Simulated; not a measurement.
# The bromine atom (doublet): the correlation ladder, def2-SVPD, part 2 of 2

Gaussian basis; def2-SVPD, core rule «outside noble gas», up to 14 orbitals frozen.

## (8) CASSCF and MRCISD+Q, 7 electrons in 4 orbitals

in.yaml reads:

```yaml
crystal:
  periodic: [false, false, false]
  atoms:
    - {symbol: Br, position_ang: [0.000000, 0.000000, 0.000000]}
basis:
  gaussian: {orbitals: def2-SVPD}
magnetization: {spin_polarized: false, initial_magnetization: 1}
correlation: {method: fic_mrcisd_q, electrons: outside_noble_gas, active_space: {window: {electrons: 7, orbitals: 4}, shells: [{species: Br, l: s, shell: 4}, {species: Br, l: p, shell: 4}]}}
```

Started as:

```
> dft run in.yaml --threads 1 --pin off --events-out ev --progress --plain --max-ram 3916MiB
```

The program printed:

```text
Functional definition: HF
  name "HF"
  cite "Fock, Z. Phys. 61, 126 (1930) doi:10.1007/BF01340294"
  parent pbe
  exchange = exact_x
  correlation = 0
363 factors; integrals over basis functions are off by at most 4.3e-8 eV
mean field evaluation 1: about -69989.8594 eV, gradient 2.8e0 eV
mean field evaluation 2: about -69989.8595 eV, gradient 2.8e0 eV
mean field evaluation 4: about -69989.8999 eV, gradient 3.3e-1 eV
mean field evaluation 8: about -69989.9000 eV, gradient 4.6e-5 eV
mean field evaluation 16: about -69989.9000 eV, gradient 5.6e-7 eV
mean field -69989.90001831 eV, -2572.0813848148 hartree, gradient 3.5e-7 eV, S^2 0.750000; 3 other end points of the search recorded, 0 dependent functions left out
reference -69989.90001831 eV, -2572.0813848148 hartree; 18, 17 occupied and 23, 24 virtual orbitals, 363 factors
state -69989.90001831 eV, -2572.0813848148 hartree
contracted CI cycle   1: correlation 0.00000000 eV, 0.0000000000 hartree, residual 1.42e1 eV
contracted CI cycle   2: correlation -3.10004623 eV, -0.1139245975 hartree, residual 2.05e0 eV
contracted CI cycle   3: correlation -3.17921088 eV, -0.1168338450 hartree, residual 4.07e-1 eV
contracted CI cycle   4: correlation -3.18281452 eV, -0.1169662761 hartree, residual 7.29e-2 eV
contracted CI cycle   5: correlation -3.18289453 eV, -0.1169692164 hartree, residual 1.38e-2 eV
contracted CI cycle   6: correlation -3.18289749 eV, -0.1169693251 hartree, residual 2.16e-3 eV
contracted CI cycle   7: correlation -3.18289757 eV, -0.1169693281 hartree, residual 4.73e-4 eV
state -69989.90001831 eV, -2572.0813848148 hartree; corrected -69993.26462084 eV, -2572.2050316772 hartree
Total energy: -69993.26462084 eV, -2572.2050316772 hartree
Checks for a lower state left out: starts, orbital_swaps
```

It took 0.8 s on 1 thread of Intel Xeon, shared host.

From the report: 1 determinant; active occupations 2.00, 2.00, 2.00, 1.00.

## (9) CASSCF and MRCISD+Q(relaxed), 7 electrons in 4 orbitals

in.yaml reads:

```yaml
crystal:
  periodic: [false, false, false]
  atoms:
    - {symbol: Br, position_ang: [0.000000, 0.000000, 0.000000]}
basis:
  gaussian: {orbitals: def2-SVPD}
magnetization: {spin_polarized: false, initial_magnetization: 1}
correlation: {method: fic_mrcisd_q_relaxed, electrons: outside_noble_gas, active_space: {window: {electrons: 7, orbitals: 4}, shells: [{species: Br, l: s, shell: 4}, {species: Br, l: p, shell: 4}]}}
```

Same command.

The program printed:

```text
Functional definition: HF
  name "HF"
  cite "Fock, Z. Phys. 61, 126 (1930) doi:10.1007/BF01340294"
  parent pbe
  exchange = exact_x
  correlation = 0
363 factors; integrals over basis functions are off by at most 4.3e-8 eV
mean field evaluation 1: about -69989.8594 eV, gradient 2.8e0 eV
mean field evaluation 2: about -69989.8595 eV, gradient 2.8e0 eV
mean field evaluation 4: about -69989.8999 eV, gradient 3.3e-1 eV
mean field evaluation 8: about -69989.9000 eV, gradient 4.6e-5 eV
mean field evaluation 16: about -69989.9000 eV, gradient 5.6e-7 eV
mean field -69989.90001831 eV, -2572.0813848148 hartree, gradient 3.5e-7 eV, S^2 0.750000; 3 other end points of the search recorded, 0 dependent functions left out
reference -69989.90001831 eV, -2572.0813848148 hartree; 18, 17 occupied and 23, 24 virtual orbitals, 363 factors
state -69989.90001831 eV, -2572.0813848148 hartree
contracted CI cycle   1: correlation 0.00000000 eV, 0.0000000000 hartree, residual 1.42e1 eV
contracted CI cycle   2: correlation -3.10004623 eV, -0.1139245975 hartree, residual 2.05e0 eV
contracted CI cycle   3: correlation -3.17921088 eV, -0.1168338450 hartree, residual 4.07e-1 eV
contracted CI cycle   4: correlation -3.18281452 eV, -0.1169662761 hartree, residual 7.29e-2 eV
contracted CI cycle   5: correlation -3.18289453 eV, -0.1169692164 hartree, residual 1.38e-2 eV
contracted CI cycle   6: correlation -3.18289749 eV, -0.1169693251 hartree, residual 2.16e-3 eV
contracted CI cycle   7: correlation -3.18289757 eV, -0.1169693281 hartree, residual 4.73e-4 eV
state -69989.90001831 eV, -2572.0813848148 hartree; corrected -69993.26462084 eV, -2572.2050316772 hartree
Total energy: -69993.26462084 eV, -2572.2050316772 hartree
Checks for a lower state left out: starts, orbital_swaps
```

Run time: 1.1 s. Hardware: 1 thread of Intel Xeon, shared host.

From the report: 1 determinant; active occupations 2.00, 2.00, 2.00, 1.00.

## (10) CASSCF and NEVPT4(SD), 7 electrons in 4 orbitals

in.yaml reads:

```yaml
crystal:
  periodic: [false, false, false]
  atoms:
    - {symbol: Br, position_ang: [0.000000, 0.000000, 0.000000]}
basis:
  gaussian: {orbitals: def2-SVPD}
magnetization: {spin_polarized: false, initial_magnetization: 1}
correlation: {method: fic_nevpt4_sd, electrons: outside_noble_gas, active_space: {window: {electrons: 7, orbitals: 4}, shells: [{species: Br, l: s, shell: 4}, {species: Br, l: p, shell: 4}]}}
```

The command is unchanged.

The program printed:

```text
Functional definition: HF
  name "HF"
  cite "Fock, Z. Phys. 61, 126 (1930) doi:10.1007/BF01340294"
  parent pbe
  exchange = exact_x
  correlation = 0
363 factors; integrals over basis functions are off by at most 4.3e-8 eV
mean field evaluation 1: about -69989.8594 eV, gradient 2.8e0 eV
mean field evaluation 2: about -69989.8595 eV, gradient 2.8e0 eV
mean field evaluation 4: about -69989.8999 eV, gradient 3.3e-1 eV
mean field evaluation 8: about -69989.9000 eV, gradient 4.6e-5 eV
mean field evaluation 16: about -69989.9000 eV, gradient 5.6e-7 eV
mean field -69989.90001831 eV, -2572.0813848148 hartree, gradient 3.5e-7 eV, S^2 0.750000; 3 other end points of the search recorded, 0 dependent functions left out
reference -69989.90001831 eV, -2572.0813848148 hartree; 18, 17 occupied and 23, 24 virtual orbitals, 363 factors
state -69989.90001831 eV, -2572.0813848148 hartree
state -69989.90001831 eV, -2572.0813848148 hartree; corrected -69993.18548764 eV, -2572.2021235858 hartree
Total energy: -69993.18548764 eV, -2572.2021235858 hartree
Checks for a lower state left out: starts, orbital_swaps
```

It took 0.73 s on 1 thread of Intel Xeon, shared host.

From the report: 1 determinant; active occupations 2.00, 2.00, 2.00, 1.00.

## (11) CASSCF and NEVPT2, 7 electrons in 4 orbitals

in.yaml reads:

```yaml
crystal:
  periodic: [false, false, false]
  atoms:
    - {symbol: Br, position_ang: [0.000000, 0.000000, 0.000000]}
basis:
  gaussian: {orbitals: def2-SVPD}
magnetization: {spin_polarized: false, initial_magnetization: 1}
correlation: {method: sc_nevpt2, electrons: outside_noble_gas, active_space: {window: {electrons: 7, orbitals: 4}, shells: [{species: Br, l: s, shell: 4}, {species: Br, l: p, shell: 4}]}}
```

Same command.

The program printed:

```text
Functional definition: HF
  name "HF"
  cite "Fock, Z. Phys. 61, 126 (1930) doi:10.1007/BF01340294"
  parent pbe
  exchange = exact_x
  correlation = 0
363 factors; integrals over basis functions are off by at most 4.3e-8 eV
mean field evaluation 1: about -69989.8594 eV, gradient 2.8e0 eV
mean field evaluation 2: about -69989.8595 eV, gradient 2.8e0 eV
mean field evaluation 4: about -69989.8999 eV, gradient 3.3e-1 eV
mean field evaluation 8: about -69989.9000 eV, gradient 4.6e-5 eV
mean field evaluation 16: about -69989.9000 eV, gradient 5.6e-7 eV
mean field -69989.90001831 eV, -2572.0813848148 hartree, gradient 3.5e-7 eV, S^2 0.750000; 3 other end points of the search recorded, 0 dependent functions left out
reference -69989.90001831 eV, -2572.0813848148 hartree; 18, 17 occupied and 23, 24 virtual orbitals, 363 factors
state -69989.90001831 eV, -2572.0813848148 hartree
state -69989.90001831 eV, -2572.0813848148 hartree; corrected -69992.43531998 eV, -2572.1745554328 hartree
Total energy: -69992.43531998 eV, -2572.1745554328 hartree
Checks for a lower state left out: starts, orbital_swaps
```

It took 1.1 s on 1 thread of Intel Xeon, shared host.

From the report: 1 determinant; active occupations 2.00, 2.00, 2.00, 1.00.

## (12) Full CI

in.yaml reads:

```yaml
crystal:
  periodic: [false, false, false]
  atoms:
    - {symbol: Br, position_ang: [0.000000, 0.000000, 0.000000]}
basis:
  gaussian: {orbitals: def2-SVPD}
magnetization: {spin_polarized: false, initial_magnetization: 1}
correlation: {method: fci, electrons: outside_noble_gas}
```

The command is unchanged.

The program printed:

```text
Functional definition: HF
  name "HF"
  cite "Fock, Z. Phys. 61, 126 (1930) doi:10.1007/BF01340294"
  parent pbe
  exchange = exact_x
  correlation = 0
363 factors; integrals over basis functions are off by at most 4.3e-8 eV
mean field evaluation 1: about -69989.8594 eV, gradient 2.8e0 eV
mean field evaluation 2: about -69989.8595 eV, gradient 2.8e0 eV
mean field evaluation 4: about -69989.8999 eV, gradient 3.3e-1 eV
mean field evaluation 8: about -69989.9000 eV, gradient 4.6e-5 eV
mean field evaluation 16: about -69989.9000 eV, gradient 5.6e-7 eV
mean field -69989.90001831 eV, -2572.0813848148 hartree, gradient 3.5e-7 eV, S^2 0.750000; 3 other end points of the search recorded, 0 dependent functions left out
mean field evaluation 32: about -69989.9845 eV, gradient 1.4e0 eV
14 core orbitals not correlated: weight in the atoms' cores, before any rotation towards them, 1.000 or more for the frozen orbitals, at most 0.000 for the correlated occupied ones
reference -69989.90001831 eV, -2572.0813848148 hartree; 4, 3 occupied and 23, 24 virtual orbitals, 363 factors
state -69993.26122243 eV, -2572.2049067878 hartree
Total energy: -69993.26122243 eV, -2572.2049067878 hartree
```

Wall time 2.6 min (1 thread of Intel Xeon, shared host); peak memory 1.2 GiB.

From the report: 6,416,850 determinants, symmetry B2u.

## (13) How many determinants matter

Natural occupations of the FCI state about the gap (report; correlated orbitals 1 to 10): 1.975, 1.958, 1.958, 0.994, 0.018, 0.018, 0.016, 0.016, 0.015, 0.009. The count of effectively unpaired electrons, Σ n²(2 − n)², is 1.02; a single determinant of this spin has 1.

## (14) Misses and costs

The yardstick is full CI for this spin, exact in this basis with these frozen cores. Rows without a time come out of other runs: HF, MP2 and CCSD of CCSD(T), CCSDT of CCSDT(Q), CASSCF and MRCISD of the multireference runs.

Differences are taken before rounding.

| method | energy from the lowest UHF (kJ/mol) | from FCI (kJ/mol) | time |
| --- | --- | --- | --- |
| UHF | 0.0 | +314.5 |  |
| UMP2 | -268.1 | +46.4 |  |
| UCCSD | -308.3 | +6.2 |  |
| UCCSD(T) | -313.5 | +1.0 | 0.98 s |
| BCCD(T) | -313.3 | +1.2 | 1.4 s |
| UCCSDT | -314.3 | +0.2 |  |
| UCCSDT(Q) | -314.7 | -0.2 | 3.5 s |
| CASSCF valence | 9.8 | +324.3 |  |
| NEVPT2 valence | -234.8 | +79.7 | 1.1 s |
| NEVPT4(SD) valence | -307.2 | +7.3 | 0.73 s |
| MRCISD valence | -297.3 | +17.2 |  |
| MRCISD+Q valence | -314.9 | -0.3 | 0.8 s |
| MRCISD+Q(relaxed) valence | -314.9 | -0.3 | 1.1 s |
| FCI | -314.5 | 0 | 2.6 min |

Among the levels timed on like hardware and quicker than the yardstick, those that no quicker one beats, quickest first: NEVPT4(SD) valence (0.73 s, +7.3 kJ/mol); MRCISD+Q valence (0.8 s, -0.3 kJ/mol); UCCSDT(Q) (3.5 s, -0.2 kJ/mol).

Not comparable, so not listed: CISD; CCSDT(Q) on ROHF; CISDTQ (they don't share determinant, frozen orbitals or solution with the rows shown, or repeat one).

## (15) Outcome

What follows sums up all 2 parts.

| quantity | value |
| --- | --- |
| FCI below the UHF energy | -3.2598 eV |
| UMP2 from FCI | +46.4 kJ/mol |
| UCCSD(T) from FCI | +1.0 kJ/mol |
| UCCSDT(Q) from FCI | -0.2 kJ/mol |
| NEVPT2 valence from FCI | +79.7 kJ/mol |
| NEVPT4(SD) valence from FCI | +7.3 kJ/mol |
| MRCISD+Q valence from FCI | -0.3 kJ/mol |
| levels within 1 kcal/mol (43 meV) | UCCSD(T), BCCD(T), UCCSDT, UCCSDT(Q), MRCISD+Q valence, MRCISD+Q(relaxed) valence |
| effectively unpaired electrons | 1.02 |

In words: UCCSD(T) lands +1.0 kJ/mol from the yardstick (0.3 % of the correlation energy). MRCISD+Q valence, MRCISD+Q(relaxed) valence fall below full CI: the +Q correction isn't variational, and the cores differ from full CI's. One determinant dominates. Of the multireference levels listed MRCISD+Q valence comes nearest in total energy (-0.3 kJ/mol), which doesn't show that its space is the better one. These misses are within one basis, not against nature; the frozen cores of restricted and unrestricted runs differ, which can shift their rows.

UCCSDT(Q) reaches 0.2 kJ/mol from the reference in 3.5 s, where FCI took 2.6 min; the quickest level in the cost chart, NEVPT4(SD) valence, takes 0.73 s and misses by 7.3 kJ/mol.
